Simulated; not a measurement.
**Molecular dynamics of Ca2Zr2Tl2F13**

The input (input.yaml):

```yaml
crystal:
  lattice:
    - [3.573842, -5.781113, 0.0]
    - [3.573842, 5.781113, 0.0]
    - [0.0, 0.0, 8.824021]
  atoms:
    - { symbol: Ca, position: [0.38457544, 0.6901429, 0.76875616] }
    - { symbol: Ca, position: [0.63643483, 0.39014182, 0.2129278] }
    - { symbol: Zr, position: [0.73808814, 0.30293068, 0.72204338] }
    - { symbol: Zr, position: [0.34537415, 0.7654052, 0.26859586] }
    - { symbol: Tl, position: [0.00205486, -0.01951958, 0.50770345] }
    - { symbol: Tl, position: [-0.06037624, -0.03783576, 0.02502126] }
    - { symbol: F, position: [0.94582934, 0.61699582, 0.66854764] }
    - { symbol: F, position: [0.37168892, 0.03631968, 0.69402268] }
    - { symbol: F, position: [0.63974878, 1.02263528, 0.23532551] }
    - { symbol: F, position: [0.68338529, 0.30830544, 0.47306547] }
    - { symbol: F, position: [0.44988097, 0.68528465, 0.4669073] }
    - { symbol: F, position: [0.29600638, 0.78689855, 0.03542414] }
    - { symbol: F, position: [0.68555132, 0.27202861, 0.95996796] }
    - { symbol: F, position: [0.57812622, 0.49647132, 0.77618032] }
    - { symbol: F, position: [0.41444937, 0.52948422, 0.16534575] }
    - { symbol: F, position: [0.07027738, 0.34789379, 0.77882734] }
    - { symbol: F, position: [0.9762938, 0.61211619, 0.20241007] }
    - { symbol: F, position: [0.74494559, 1.00179456, 0.73527133] }
    - { symbol: F, position: [0.26151869, 0.05475881, 0.29024525] }
basis:
  ecutwfc: 420.0
kpoints:
  mp_grid: { grid: [2, 2, 1] }
hamiltonian:
  xc: pbe
scf:
  occupations: { method: fermi_dirac, width: 0.05 }
  lower_state_search: "off"
md:
  timestep: 2
  n_steps: 180
  ensemble: nvt_nose_hoover
  temperature: 1440.0
  initial_velocities: maxwell_boltzmann
  seed: 46911
  nose_hoover: { tau: 200.0, chain_length: 3 }
```

Run as:

```bash
$ dft run input.yaml --threads 1 --pin off --max-ram 3072MiB --backend cpu --events-out ev --progress --plain --runs-dir out
```

It goes on from the last frame of an earlier run, with new velocities.

Output, in part (step lines):

```
md step     0: t =     0.00 fs  T =  1440.0 K  F+E_penalty+E_count = -45422.98288797 eV  E_kin = 3.350419 eV  conserved = -45419.63246880 eV  (14 SCF iters)
md step     1: t =     2.00 fs  T =  1453.9 K  F+E_penalty+E_count = -45423.01506237 eV  E_kin = 3.382824 eV  conserved = -45419.63223742 eV  (11 SCF iters)
md step     2: t =     4.00 fs  T =  1452.5 K  F+E_penalty+E_count = -45423.01146417 eV  E_kin = 3.379537 eV  conserved = -45419.63192008 eV  (11 SCF iters)
md step     3: t =     6.00 fs  T =  1437.3 K  F+E_penalty+E_count = -45422.97583112 eV  E_kin = 3.344217 eV  conserved = -45419.63159529 eV  (11 SCF iters)
md step     4: t =     8.00 fs  T =  1410.2 K  F+E_penalty+E_count = -45422.91251789 eV  E_kin = 3.281195 eV  conserved = -45419.63129500 eV  (11 SCF iters)
md step     5: t =    10.00 fs  T =  1373.2 K  F+E_penalty+E_count = -45422.82594939 eV  E_kin = 3.194910 eV  conserved = -45419.63101596 eV  (6 SCF iters)
md step     6: t =    12.00 fs  T =  1328.0 K  F+E_penalty+E_count = -45422.72058735 eV  E_kin = 3.089864 eV  conserved = -45419.63073421 eV  (6 SCF iters)
md step     7: t =    14.00 fs  T =  1276.9 K  F+E_penalty+E_count = -45422.60122220 eV  E_kin = 2.970896 eV  conserved = -45419.63041685 eV  (5 SCF iters)
[... lines left out ...]
md step   180: t =   360.00 fs  T =  1249.8 K  F+E_penalty+E_count = -45420.86850645 eV  E_kin = 2.907992 eV  conserved = -45419.62415569 eV  (14 SCF iters)
```

The steps, from the saved trajectory:

| time (fs) | T (K) | potential energy less start (eV) | conserved less start (meV/atom) |
| --- | --- | --- | --- |
| 0.0 | 1440 | 0.000 | 0.00 |
| 12.0 | 1328 | 0.262 | 0.09 |
| 24.0 | 1033 | 0.954 | 0.24 |
| 36.0 | 1139 | 0.711 | 0.15 |
| 48.0 | 1335 | 0.263 | -0.01 |
| 60.0 | 984 | 1.098 | 0.17 |
| 72.0 | 942 | 1.209 | 0.11 |
| 84.0 | 1059 | 0.959 | 0.03 |
| 96.0 | 741 | 1.727 | 0.24 |
| 108.0 | 765 | 1.698 | 0.23 |
| 120.0 | 1137 | 0.873 | 0.09 |
| 132.0 | 1235 | 0.707 | 0.08 |
| 144.0 | 1258 | 0.719 | 0.22 |
| 156.0 | 1538 | 0.147 | 0.11 |
| 168.0 | 1589 | 0.119 | 0.11 |
| 180.0 | 1497 | 0.422 | 0.08 |
| 192.0 | 1272 | 1.027 | 0.26 |
| 204.0 | 1324 | 0.977 | 0.10 |
| 216.0 | 1299 | 1.115 | 0.15 |
| 228.0 | 1166 | 1.503 | 0.24 |
| 240.0 | 1460 | 0.896 | 0.09 |
| 252.0 | 1670 | 0.508 | -0.05 |
| 264.0 | 1166 | 1.774 | 0.42 |
| 276.0 | 1445 | 1.190 | 0.06 |
| 288.0 | 1763 | 0.546 | 0.18 |
| 300.0 | 1833 | 0.475 | 0.15 |
| 312.0 | 1812 | 0.604 | 0.12 |
| 324.0 | 1734 | 0.854 | 0.23 |
| 336.0 | 1713 | 0.955 | 0.18 |
| 348.0 | 1572 | 1.326 | 0.15 |
| 360.0 | 1250 | 2.114 | 0.44 |

All steps were run. The conserved energy stayed within 0.46 meV per atom of its start (net change 0.44 meV per atom), so the integration is sound. A run of 0.36 ps of so small a system gives no equilibrium averages. Limits of this set-up: coarse k mesh, odd electron count without spin.

Mean squared displacements from the first frame to the last, about the centre of mass: Ca 0.76 Å², Zr 0.20 Å², Tl 0.25 Å², F 1.40 Å².

Last frame:

```xyz
19
Lattice="3.5738 -5.7811 0.0000 3.5738 5.7811 0.0000 0.0000 0.0000 8.8240" Properties=species:S:1:pos:R:3
Ca 3.443 1.991 7.192
Ca 3.092 -2.286 2.134
Zr 3.824 -2.076 6.611
Zr 3.814 2.090 2.402
Tl -0.168 -0.076 4.624
Tl -0.035 0.182 -0.388
F 6.021 -1.437 7.106
F 2.247 -1.946 5.428
F 5.800 1.407 2.031
F 4.775 -2.250 4.659
F 3.610 2.100 4.589
F 3.090 1.491 0.642
F 3.491 -1.185 8.428
F 3.579 0.027 6.522
F 3.197 0.161 2.851
F 1.023 1.685 7.073
F 5.582 -2.685 1.893
F 6.077 2.529 7.179
F 1.187 -2.121 1.088
```

The run took 11 min on 1 thread of Intel(R) Xeon(R) 6975P-C (Granite Rapids) (shared host), peak memory 0.88 GiB.
